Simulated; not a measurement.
# Al2Ru: energy landscapes, part 3 of 3

Aim: for Al2Ru, disturb the structure and relax it again and break the symmetry and see whether a relaxation comes back.

DFT PBEsol, scalar-relativistic, plane waves, PAW.

## (7) The disturbed cell, one point

Input file input.yaml:

```yaml
crystal:
  lattice:
    - [0.0, 3.9876480407, 4.3850793485]
    - [2.3505690919, 0.0, 4.3850793485]
    - [2.3505690919, 3.9876480407, 0.0]
  atoms:
    - { symbol: Al, position: [0.0808876377, 0.4131691983, 0.0782391637] }
    - { symbol: Al, position: [0.4229912905, 0.0710655455, 0.4203428165] }
    - { symbol: Al, position: [0.1729912905, 0.8210655455, 0.1703428165] }
    - { symbol: Al, position: [0.8308876377, 0.1631691983, 0.8282391637] }
    - { symbol: Ru, position: [0.7461210719, 0.7657652562, 0.7514180198] }
    - { symbol: Ru, position: [0.4961210719, 0.5157652562, 0.5014180198] }
basis:
  ecutwfc: 420
kpoints:
  mp_grid: { grid: [10, 10, 10] }
hamiltonian:
  xc: pbesol
scf:
  occupations: { method: gaussian, width: 0.03 }
output:
  forces: true
  stress: true
  eigenvalues: true
```

Launch:

```console
> dft run input.yaml --threads 2 --pin off --max-ram 5120MiB --backend cpu --events-out ev --progress --plain --runs-dir out
```

Log:

```text
Warning: RAYON_NUM_THREADS=2 ignored (pool sized by the plan → 2); use --threads N
Engine: dft, x86_64-unknown-linux-gnu
Pseudopotentials: kind: paw
Pseudopotential: Al, paw, valence charge 3, recommended cutoff 420 eV (normal), Al.paw
Pseudopotential: Ru, paw, valence charge 16, recommended cutoff 420 eV (normal), Ru.paw
Functional definition: PBEsol
  exchange = pbesol_x
  correlation = pbesol_c
Crystal: 6 atoms, lattice volume = 82.205 Å³
Basis set: ecut = 420 eV, 1621 PW (Γ), exchange–correlation on 80×72×64 points (8 copies of the dense FFT grid, shifted against one another)
Bands: 28, of which v1, the nominal top of the filled ones, is band 22 counted from 1 (21 counted from 0)
Symmetry: 1 space group operations
Space group: P1 (ITA 1), of the structure as read, at distance tolerance 4.3e-5 Å
k-points: 504 of 1000 (time reversal used)
Non-local potential: Al, projectors of the file, l = 0: 2, l = 1: 2, l = 2: 1
Non-local potential: Ru, projectors of the file, l = 0: 3, l = 1: 2, l = 2: 2, l = 3: 1
PAW form: soft (Blöchl's): semilocal exchange-correlation on the pseudo side does not see the compensation charge
PAW frozen core: Al, regenerated for the run's functional, and the local potential with it (the file was generated under x = pbe(κ = 0.804, μ = 0.2195149727645171), c = pbe(β = 0.06672455060314922))
PAW frozen core: Ru, regenerated for the run's functional, and the local potential with it (the file was generated under x = pbe(κ = 0.804, μ = 0.2195149727645171), c = pbe(β = 0.06672455060314922))
PAW one-centre angular grid: Al, 110 points (default); XC on 64 Gauss nodes
PAW one-centre angular grid: Ru, 590 points (default); XC on 64 Gauss nodes
Initial density: superposition of atomic densities (neutral atoms: chi_scale 0, normalization atom), corrected by the library's trained network
Initial wavefunctions: pseudopotential atomic-orbital guess
Functional: x = pbesol(κ = 0.804, μ = 0.12345679012345678), c = pbesol(β = 0.046)
SCF iter   1: F=—  HF=-13735.230873 eV  |F-HF|=—  |Δ(HF+E_count)|=         —  Δρ=6.59e-3  dr2=3.89e-2  ethr=1.77e-3  ⟨swp⟩=7.2  Hψ=67740  notcnv=0
preconditioner: auto → none  [insulator: Δε(μ)=0.157 eV  Ē_g=6.547 eV  σ=0.030 eV  W_gap=1.00  n_scr=16 (ndim 8)  ℏωp=21.7 eV  f_vac=0.000  D(μ)=0.00/eV (n_scr^D=0)  ε∞_Penn≈12.0]
SCF iter   2: F=—  HF=-13735.224130 eV  |F-HF|=—  |Δ(HF+E_count)|=   6.74e-3  Δρ=1.92e-3  dr2=1.46e-3  ethr=8.84e-5  ⟨swp⟩=3.0  Hψ=27227  notcnv=0  defer=701
SCF iter   3: F=—  HF=-13735.224022 eV  |F-HF|=—  |Δ(HF+E_count)|=   1.08e-4  Δρ=6.13e-4  dr2=9.54e-5  ethr=3.32e-6  ⟨swp⟩=2.3  Hψ=23414  notcnv=0  defer=197
automatic band count: iteration 3 solves 27 bands in place of 28: the levels show a gap, and the empty bands left out lie too high to hold charge; the band table lists the bands solved (type scf.n_extra_bands for more)
SCF iter   4: F=—  HF=-13735.224018 eV  |F-HF|=—  |Δ(HF+E_count)|=   4.02e-6  Δρ=9.70e-5  dr2=1.21e-5  ethr=2.17e-7  ⟨swp⟩=2.5  Hψ=21954  notcnv=0  defer=197
SCF iter   5: F=—  HF=-13735.224014 eV  |F-HF|=—  |Δ(HF+E_count)|=   3.74e-6  Δρ=1.99e-5  dr2=1.71e-7  ethr=2.74e-8  ⟨swp⟩=2.0  Hψ=20626  notcnv=0  defer=197
SCF iter   6: F=-13735.224014 eV  HF=-13735.224014 eV  |F-HF|=1.94e-8  |Δ(HF+E_count)|=  6.37e-10  Δρ=5.86e-6  dr2=3.04e-8  ethr=2.27e-10  ⟨swp⟩=5.8  Hψ=55187  notcnv=0
SCF 1 converged in 6 iterations: F = -13735.224014 eV  dr2 = 3.04e-8
SCF converged after 6 iterations
Free energy (F): -13735.224014 eV
Harris-Foulkes:  -13735.224014 eV  (|F-HF|=1.94e-8)
Internal energy: -13735.224005 eV  (E = F + TS)
E sigma→0 (E₀):  -13735.224010 eV
Entropy (-TS):   -0.000009 eV (-0.001 meV/atom)
Fermi energy:    14.168248 eV
--- Per-component energies (eV) ---
  E_band       = -288.786871
  E_kinetic    = 1134.229411
  E_local      = -4204.965148  (includes V_loc(G=0)·N_el)
  E_nonlocal   = 733.154295
  E_hartree    = 1556.136868
  E_xc         = -542.289411
  E_vxc        = -601.384910  (∫ρ·V_xc dr)
  E_paw        = -8620.200404  (= ΣΔE_a)
  E_vpaw       = -462.093393  (= ΣTr[D̂ρ^β])
  E_aug_tail   = -0.000401  (compensation charges beyond the density's cutoff)
  E_ewald      = -3791.872365
  E_core_change = 0.583148  (= ΣΔE_core)
  E_smearing   = -0.000009  (= −TS)
  E_closure    = 0.000000  (closes the sum)
  Σ components = -13735.224014   (vs F -13735.224014, Δ=0.00e0)
--- Forces (eV/Å), atoms counted from 1 ---
  atom   1  Al     0.04584832    -0.07478740     0.25382067
  atom   2  Al     0.41823811    -0.07955890     0.62154420
  atom   3  Al     0.02394613    -0.03641290     0.25683548
  atom   4  Al     0.41961056    -0.03088956     0.60230512
  atom   5  Ru    -0.44375717     0.07802992    -0.86170667
  atom   6  Ru    -0.46408630     0.14360603    -0.87271326
  max |Σ_I F_I| component: 2.00e-4 eV/Å
--- Stress (GPa, compression-positive) ---
        0.648100      -0.038543       0.385044
       -0.038543       0.195314       0.017366
        0.385044       0.017366       1.051284
  P = ⅓ Tr σ = 0.6316 GPa (6.316 kbar)
--- Band table (eV; the first three rows and the last of 504) ---
  k-point 0: bands = ["-58.3656", "-58.3527", "-28.5305", "-28.4475", "-28.4396", "-28.3947", "-28.3803", "-28.3724", "3.0679", "7.8826", "9.4134", "9.5302", "9.9825", "10.4548", "10.6374", "10.6910", "10.8351", "11.1844", "12.1155", "12.8731", "12.9039", "14.1323", "15.7926", "16.4078", "16.4883", "16.7509", "16.9026"]
  k-point 1: bands = ["-58.3653", "-58.3529", "-28.5294", "-28.4524", "-28.4359", "-28.3949", "-28.3803", "-28.3725", "3.1866", "7.8870", "9.0699", "9.5152", "9.7263", "10.6316", "10.6910", "10.8468", "11.0337", "11.2327", "12.0284", "12.7975", "12.9164", "13.6322", "15.6954", "15.8830", "16.4059", "16.6427", "16.9170"]
  k-point 2: bands = ["-58.3647", "-58.3536", "-28.5266", "-28.4603", "-28.4314", "-28.3953", "-28.3804", "-28.3728", "3.5372", "7.8512", "8.4678", "9.2637", "9.7209", "10.5452", "10.6415", "11.0368", "11.2096", "11.7151", "11.9580", "12.5485", "12.7725", "12.9921", "15.0204", "15.7512", "16.2691", "16.3751", "17.4095"]
  k-point 503: bands = ["-58.3623", "-58.3559", "-28.5165", "-28.4778", "-28.4270", "-28.3948", "-28.3807", "-28.3731", "5.5659", "5.9624", "7.6140", "9.5363", "9.6953", "10.1074", "10.2969", "10.8993", "11.1724", "11.5805", "11.9274", "12.0231", "12.9846", "13.2421", "14.4728", "14.8611", "15.9660", "17.3949", "18.3520"]
```

It took 78 s on 2 threads of Intel Xeon Platinum 8259CL at 2.50GHz (Skylake/Cascade Lake), shared host.

The SCF converged, but the job hit its time limit in the analysis after it, so its record is incomplete and it isn't used below.

## (8) Summary of results

The summary covers parts 1 to 3. Changes of volume or cell count from the first structure of part 1.

| quantity | value |
| --- | --- |
| cost of the disturbance (test of stability by relaxation, step 3) | 211.3 meV/atom |
| end of the relaxation, from the reference (test of stability by relaxation, step 3) | -0.0 meV/atom |
| final space group (test of stability by relaxation, step 3) | Fddd (tolerance 0.05 Å; reference Fddd) |
| volume change (test of stability by relaxation, step 3) | +0.01 % |

What this shows: Test of stability by relaxation, step 3: the relaxation returns to the undisturbed structure, within 1.5 meV/atom: a sign of a true local minimum against this disturbance. Symmetry broken, then relaxed, step 6: this part did not finish, so it gives no result.
